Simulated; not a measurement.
# CaMg: a listed cell, distorted in several ways, part 2 of 2

How do energy, forces, pressure and gap of CaMg change under moves of single atoms, random distortions, distortions that keep the symmetry, other functionals? Each case is one self-consistent run.

DFT PBEsol, scalar-relativistic, plane waves, PAW.

## 5. One atom moved

Against the listed cell: atom 2 (Ca) moved by 0.15 Å.

input.yaml

```yaml
crystal:
  lattice:
    - [6.1858916177, -1.87582499, 0.0]
    - [6.1858916177, 1.87582499, 0.0]
    - [-2.0858428668, 0.0, 5.4323080775]
  atoms:
    - { symbol: Ca, position: [0.10512466, 0.10512466, 0.82954551] }
    - { symbol: Ca, position: [0.9366764674, 0.8626397098, 0.1762752203] }
    - { symbol: Mg, position: [0.35168791, 0.35168791, 0.63831973] }
    - { symbol: Mg, position: [0.64831209, 0.64831209, 0.36168027] }
basis:
  ecutwfc: 420
kpoints:
  mp_grid: { grid: [12, 12, 8] }
hamiltonian:
  xc: pbesol
scf:
  occupations: { method: gaussian, width: 0.1 }
output:
  forces: true
  stress: true
  eigenvalues: true
```

Started as:

```console
dft run input.yaml --threads 1 --pin off --max-ram 1331MiB --backend cpu --events-out ev --progress --plain --runs-dir out
```

The log of the run:

```text
Warning: RAYON_NUM_THREADS=1 ignored (pool sized by the plan → 1); use --threads N
Engine: dft, x86_64-unknown-linux-gnu
Pseudopotentials: kind: paw
Pseudopotential: Ca, paw, valence charge 10, recommended cutoff 420 eV (normal), Ca.paw
Pseudopotential: Mg, paw, valence charge 10, recommended cutoff 420 eV (normal), Mg.paw
Functional definition: PBEsol
  exchange = pbesol_x
  correlation = pbesol_c
Crystal: 4 atoms, lattice volume = 126.069 Å³
Basis set: ecut = 420 eV, 2461 PW (Γ), exchange–correlation on 90×90×80 points (8 copies of the dense FFT grid, shifted against one another)
Bands: 24, of which v1, the nominal top of the filled ones, is band 20 counted from 1 (19 counted from 0)
Symmetry: 1 space group operations
Space group: P1 (ITA 1), of the structure as read, at distance tolerance 5.0e-5 Å
k-points: 580 of 1152 (time reversal used)
Non-local potential: Ca, projectors of the file, l = 0: 3, l = 1: 2, l = 2: 2
Non-local potential: Mg, projectors of the file, l = 0: 3, l = 1: 2, l = 2: 1
PAW form: soft (Blöchl's): semilocal exchange-correlation on the pseudo side does not see the compensation charge
PAW frozen core: Ca, regenerated for the run's functional, and the local potential with it (the file was generated under x = pbe(κ = 0.804, μ = 0.2195149727645171), c = pbe(β = 0.06672455060314922))
PAW frozen core: Mg, regenerated for the run's functional, and the local potential with it (the file was generated under x = pbe(κ = 0.804, μ = 0.2195149727645171), c = pbe(β = 0.06672455060314922))
PAW one-centre angular grid: Ca, 110 points (default); XC on 64 Gauss nodes
PAW one-centre angular grid: Mg, 110 points (default); XC on 64 Gauss nodes
Initial density: superposition of atomic densities (neutral atoms: chi_scale 0, normalization atom), corrected by the library's trained network
Initial wavefunctions: pseudopotential atomic-orbital guess
Functional: x = pbesol(κ = 0.804, μ = 0.12345679012345678), c = pbesol(β = 0.046)
SCF iter   1: F=—  HF=-7411.779649 eV  |F-HF|=—  |Δ(HF+E_count)|=         —  Δρ=2.02e-3  dr2=4.89e-3  ethr=1.77e-3  ⟨swp⟩=7.7  Hψ=74153  notcnv=0
preconditioner: auto → Kerker (q_TF=auto, 2.253 Å⁻¹)  [metal: Δε(μ)=0.003 eV  Ē_g=3.017 eV  σ=0.100 eV  W_gap=0.01  n_scr=26 (ndim 8)  ℏωp=9.4 eV  f_vac=0.000  D(μ)=2.74/eV (n_scr^D=12)]
SCF iter   2: F=—  HF=-7411.777754 eV  |F-HF|=—  |Δ(HF+E_count)|=   1.90e-3  Δρ=1.00e-3  dr2=1.48e-3  ethr=1.22e-5  ⟨swp⟩=2.9  Hψ=30742  notcnv=0
SCF iter   3: F=—  HF=-7411.777305 eV  |F-HF|=—  |Δ(HF+E_count)|=   4.49e-4  Δρ=2.70e-4  dr2=1.62e-4  ethr=3.70e-6  ⟨swp⟩=2.0  Hψ=24390  notcnv=0
SCF iter   4: F=—  HF=-7411.777275 eV  |F-HF|=—  |Δ(HF+E_count)|=   2.97e-5  Δρ=1.20e-4  dr2=2.81e-5  ethr=4.04e-7  ⟨swp⟩=2.0  Hψ=23110  notcnv=0
SCF iter   5: F=—  HF=-7411.777255 eV  |F-HF|=—  |Δ(HF+E_count)|=   2.04e-5  Δρ=3.91e-5  dr2=3.22e-6  ethr=7.02e-8  ⟨swp⟩=2.0  Hψ=24384  notcnv=0
SCF iter   6: F=—  HF=-7411.777254 eV  |F-HF|=—  |Δ(HF+E_count)|=   9.58e-7  Δρ=7.09e-6  dr2=1.31e-7  ethr=8.04e-9  ⟨swp⟩=2.0  Hψ=24459  notcnv=0
SCF iter   7: F=-7411.777254 eV  HF=-7411.777254 eV  |F-HF|=2.75e-9  |Δ(HF+E_count)|=   2.75e-8  Δρ=1.53e-6  dr2=4.89e-9  ethr=2.50e-10  ⟨swp⟩=5.8  Hψ=55423  notcnv=0
SCF 1 converged in 7 iterations: F = -7411.777254 eV  dr2 = 4.89e-9
SCF converged after 7 iterations
Free energy (F): -7411.777254 eV
Harris-Foulkes:  -7411.777254 eV  (|F-HF|=2.75e-9)
Internal energy: -7411.763551 eV  (E = F + TS)
E sigma→0 (E₀):  -7411.770402 eV
Entropy (-TS):   -0.013703 eV (-3.426 meV/atom)
Fermi energy:    5.250871 eV
--- Per-component energies (eV) ---
  E_band       = -1054.658746
  E_kinetic    = 701.050945
  E_local      = -5028.794051  (includes V_loc(G=0)·N_el)
  E_nonlocal   = 322.540497
  E_hartree    = 1772.022791
  E_xc         = -324.744360
  E_vxc        = -409.347068  (∫ρ·V_xc dr)
  E_paw        = -2236.400506  (= ΣΔE_a)
  E_vpaw       = -184.155869  (= ΣTr[D̂ρ^β])
  E_aug_tail   = -0.000016  (compensation charges beyond the density's cutoff)
  E_ewald      = -2617.794164
  E_core_change = 0.355313  (= ΣΔE_core)
  E_smearing   = -0.013703  (= −TS)
  E_closure    = -0.000000  (closes the sum)
  Σ components = -7411.777254   (vs F -7411.777254, Δ=0.00e0)
--- Forces (eV/Å), atoms counted from 1 ---
  atom   1  Ca     0.05907763    -0.00213561     0.03797445
  atom   2  Ca    -0.12921230     0.19185844    -0.07849281
  atom   3  Mg     0.04699925    -0.11873781     0.04550937
  atom   4  Mg     0.02313506    -0.07098443    -0.00499197
  max |Σ_I F_I| component: 9.69e-7 eV/Å
--- Stress (GPa, compression-positive) ---
       -0.527425      -0.083257       0.068303
       -0.083257      -0.912351       0.044805
        0.068303       0.044805      -0.627947
  P = ⅓ Tr σ = -0.6892 GPa (-6.892 kbar)
--- Band table (eV; the first three rows and the last of 580) ---
  k-point 0: bands = ["-70.3097", "-70.2908", "-37.2544", "-37.2525", "-37.2510", "-37.2329", "-37.2323", "-37.2296", "-36.2736", "-36.2597", "-17.4087", "-17.3771", "-17.3275", "-17.3095", "-17.2958", "-17.2899", "-0.0203", "3.5533", "4.3806", "4.9908", "5.2503", "5.7408", "5.7556", "7.2870"]
  k-point 1: bands = ["-70.3097", "-70.2908", "-37.2544", "-37.2525", "-37.2510", "-37.2329", "-37.2323", "-37.2296", "-36.2732", "-36.2601", "-17.4072", "-17.3774", "-17.3265", "-17.3120", "-17.2964", "-17.2893", "0.0614", "3.3138", "4.4050", "4.6330", "5.2259", "5.9492", "6.1591", "7.2936"]
  k-point 2: bands = ["-70.3097", "-70.2908", "-37.2544", "-37.2525", "-37.2510", "-37.2330", "-37.2323", "-37.2296", "-36.2722", "-36.2611", "-17.4040", "-17.3768", "-17.3246", "-17.3185", "-17.2975", "-17.2882", "0.2988", "2.7560", "4.1553", "4.4655", "5.3432", "6.4239", "6.5102", "7.2694"]
  k-point 579: bands = ["-70.3097", "-70.2908", "-37.2544", "-37.2526", "-37.2510", "-37.2330", "-37.2323", "-37.2296", "-36.2705", "-36.2626", "-17.4101", "-17.3846", "-17.3268", "-17.3038", "-17.2983", "-17.2874", "1.0992", "2.1303", "3.3745", "3.4067", "6.3833", "7.0069", "7.0887", "7.1565"]
```

It took 61 s on 1 thread of an x86-64 CPU, shared host; peak memory 1.2 GiB.

## 6. Another functional, on a distorted cell: LDA

The change: strain xx, yy, zz, yz, xz, xy = +4.7, +4.7, +4.7, +0.0, +0.0, +0.0 %.

input.yaml

```yaml
crystal:
  lattice:
    - [6.4757624989, -1.963726149, 0.0]
    - [6.4757624989, 1.963726149, 0.0]
    - [-2.1835854635, 0.0, 5.686866034]
  atoms:
    - { symbol: Ca, position: [0.10512466, 0.10512466, 0.82954551] }
    - { symbol: Ca, position: [0.89487534, 0.89487534, 0.17045449] }
    - { symbol: Mg, position: [0.35168791, 0.35168791, 0.63831973] }
    - { symbol: Mg, position: [0.64831209, 0.64831209, 0.36168027] }
basis:
  ecutwfc: 420
kpoints:
  mp_grid: { grid: [12, 12, 8] }
hamiltonian:
  xc: lda
scf:
  occupations: { method: gaussian, width: 0.1 }
output:
  forces: true
  stress: true
  eigenvalues: true
```

Started as:

```console
dft run input.yaml --threads 1 --pin off --max-ram 1331MiB --backend cpu --events-out ev --progress --plain --runs-dir out
```

The log of the run:

```text
Warning: RAYON_NUM_THREADS=1 ignored (pool sized by the plan → 1); use --threads N
[... 4 set-up lines as earlier in the session ...]
Functional definition: SPW92
  exchange = slater_x
  correlation = pw_c
Crystal: 4 atoms, lattice volume = 144.635 Å³
Basis set: ecut = 420 eV, 2863 PW (Γ)
Bands: 24, of which v1, the nominal top of the filled ones, is band 20 counted from 1 (19 counted from 0)
[... 2 set-up lines as earlier in the session ...]
k-points: 320 of 1152
[... 9 set-up lines as earlier in the session ...]
Functional: x = slater, c = lda
SCF iter   1: F=—  HF=-7348.280457 eV  |F-HF|=—  |Δ(HF+E_count)|=         —  Δρ=4.30e-3  dr2=1.21e-2  ethr=1.77e-3  ⟨swp⟩=8.1  Hψ=40846  notcnv=0
preconditioner: auto → Kerker (q_TF=auto, 2.202 Å⁻¹)  [metal: Δε(μ)=0.003 eV  Ē_g=2.807 eV  σ=0.100 eV  W_gap=0.02  n_scr=26 (ndim 8)  ℏωp=8.7 eV  f_vac=0.000  D(μ)=3.15/eV (n_scr^D=18)]
SCF iter   2: F=—  HF=-7348.273898 eV  |F-HF|=—  |Δ(HF+E_count)|=   6.56e-3  Δρ=1.98e-3  dr2=3.52e-3  ethr=3.03e-5  ⟨swp⟩=2.0  Hψ=16151  notcnv=0
SCF iter   3: F=—  HF=-7348.273631 eV  |F-HF|=—  |Δ(HF+E_count)|=   2.67e-4  Δρ=6.00e-4  dr2=6.31e-4  ethr=8.81e-6  ⟨swp⟩=2.1  Hψ=12208  notcnv=0
SCF iter   4: F=—  HF=-7348.273647 eV  |F-HF|=—  |Δ(HF+E_count)|=   1.55e-5  Δρ=1.10e-4  dr2=2.90e-5  ethr=1.58e-6  ⟨swp⟩=1.7  Hψ=8174  notcnv=0
SCF iter   5: F=—  HF=-7348.273533 eV  |F-HF|=—  |Δ(HF+E_count)|=   1.14e-4  Δρ=1.90e-5  dr2=7.25e-7  ethr=7.24e-8  ⟨swp⟩=2.4  Hψ=10971  notcnv=0
SCF iter   6: F=-7348.273533 eV  HF=-7348.273533 eV  |F-HF|=3.98e-8  |Δ(HF+E_count)|=   6.93e-8  Δρ=4.94e-6  dr2=8.19e-8  ethr=2.50e-10  ⟨swp⟩=7.4  Hψ=39819  notcnv=0
SCF 1 converged in 6 iterations: F = -7348.273533 eV  dr2 = 8.19e-8
SCF converged after 6 iterations
Free energy (F): -7348.273533 eV
Harris-Foulkes:  -7348.273533 eV  (|F-HF|=3.98e-8)
Internal energy: -7348.257695 eV  (E = F + TS)
E sigma→0 (E₀):  -7348.265614 eV
Entropy (-TS):   -0.015838 eV (-3.960 meV/atom)
Fermi energy:    4.168411 eV
--- Per-component energies (eV) ---
  E_band       = -1105.988379
  E_kinetic    = 696.696287
  E_local      = -5215.471813  (includes V_loc(G=0)·N_el)
  E_nonlocal   = 327.652856
  E_hartree    = 1841.351813
  E_xc         = -321.343562
  E_vxc        = -406.132561  (∫ρ·V_xc dr)
  E_paw        = -2175.883051  (= ΣΔE_a)
  E_vpaw       = -191.436012  (= ΣTr[D̂ρ^β])
  E_aug_tail   = -0.000010  (compensation charges beyond the density's cutoff)
  E_ewald      = -2502.127505
  E_core_change = 0.867290  (= ΣΔE_core)
  E_smearing   = -0.015838  (= −TS)
  E_closure    = -0.000000  (closes the sum)
  Σ components = -7348.273533   (vs F -7348.273533, Δ=0.00e0)
--- Forces (eV/Å), atoms counted from 1 ---
  atom   1  Ca     0.01335027     0.00000000    -0.01190297
  atom   2  Ca    -0.01335027     0.00000000     0.01190297
  atom   3  Mg     0.00982084     0.00000000     0.01265591
  atom   4  Mg    -0.00982084     0.00000000    -0.01265591
  max |Σ_I F_I| component: 1.73e-18 eV/Å
--- Stress (GPa, compression-positive) ---
       -3.964772       0.000000       0.127536
        0.000000      -3.989228       0.000000
        0.127536       0.000000      -4.069070
  P = ⅓ Tr σ = -4.0077 GPa (-40.077 kbar)
--- Band table (eV; the first three rows and the last of 320) ---
  k-point 0: bands = ["-71.2867", "-71.2859", "-38.7163", "-38.7150", "-38.7132", "-38.7120", "-38.7106", "-38.7078", "-37.5316", "-37.5251", "-18.7873", "-18.7638", "-18.7363", "-18.7263", "-18.7167", "-18.7147", "-0.7448", "2.5265", "3.3344", "3.9376", "4.1322", "4.5535", "4.5803", "5.9998"]
  k-point 1: bands = ["-71.2867", "-71.2859", "-38.7163", "-38.7150", "-38.7132", "-38.7120", "-38.7106", "-38.7078", "-37.5313", "-37.5253", "-18.7863", "-18.7638", "-18.7359", "-18.7278", "-18.7174", "-18.7140", "-0.6718", "2.3086", "3.3253", "3.5770", "4.1405", "4.7597", "4.9725", "6.0022"]
  k-point 2: bands = ["-71.2867", "-71.2859", "-38.7163", "-38.7150", "-38.7132", "-38.7120", "-38.7106", "-38.7078", "-37.5308", "-37.5259", "-18.7840", "-18.7633", "-18.7352", "-18.7317", "-18.7184", "-18.7129", "-0.4594", "1.7915", "3.0858", "3.4105", "4.2372", "5.2295", "5.3052", "5.9772"]
  k-point 319: bands = ["-71.2867", "-71.2859", "-38.7163", "-38.7150", "-38.7132", "-38.7119", "-38.7106", "-38.7078", "-37.5296", "-37.5270", "-18.7866", "-18.7688", "-18.7362", "-18.7232", "-18.7193", "-18.7120", "0.2517", "1.2311", "2.3291", "2.4246", "5.1649", "5.7454", "5.8836", "5.8948"]
```

Wall time 22 s (1 thread of an x86-64 CPU, shared host); peak memory 0.98 GiB.

## 7. Summary of results

This closing draws on all 2 parts.

| step | case | energy (meV/atom) | pressure (GPa) | largest force (eV/Å) | gap on the mesh (eV) |
| --- | --- | --- | --- | --- | --- |
| 2 | a change within the space group | +0.0 | 2.9 | 0.59 | 0.00 |
| 3 | random moves and strain, cell strained | +48.3* | -2.7 | 0.41 | 0.00 |
| 4 | a change within the space group | +36.5 | -2.7 | 0.25 | 0.00 |
| 5 | one atom moved | -38.9 | -0.7 | 0.24 | 0.00 |
| 6 | another functional, on a distorted cell: LDA | n/a | -4.0 | 0.02 | 0.00 |

Energies are counted from step 2, with the smearing taken to zero; a star marks another k mesh, which can shift energies by itself, so starred rows don't rank against the others. Other atoms or functionals have another zero of energy (n/a). A gap of 0.00 means none on the mesh at this level.

Among the distorted cells of the listed formula and level the largest force, 0.59 eV/Å, comes in step 2, shared by 2 atoms. The pressure is 2.9 GPa in the smallest cell and -2.7 GPa in the largest; between them shape and moved atoms count too. The distorted cells of the listed formula and level show no gap on the mesh.
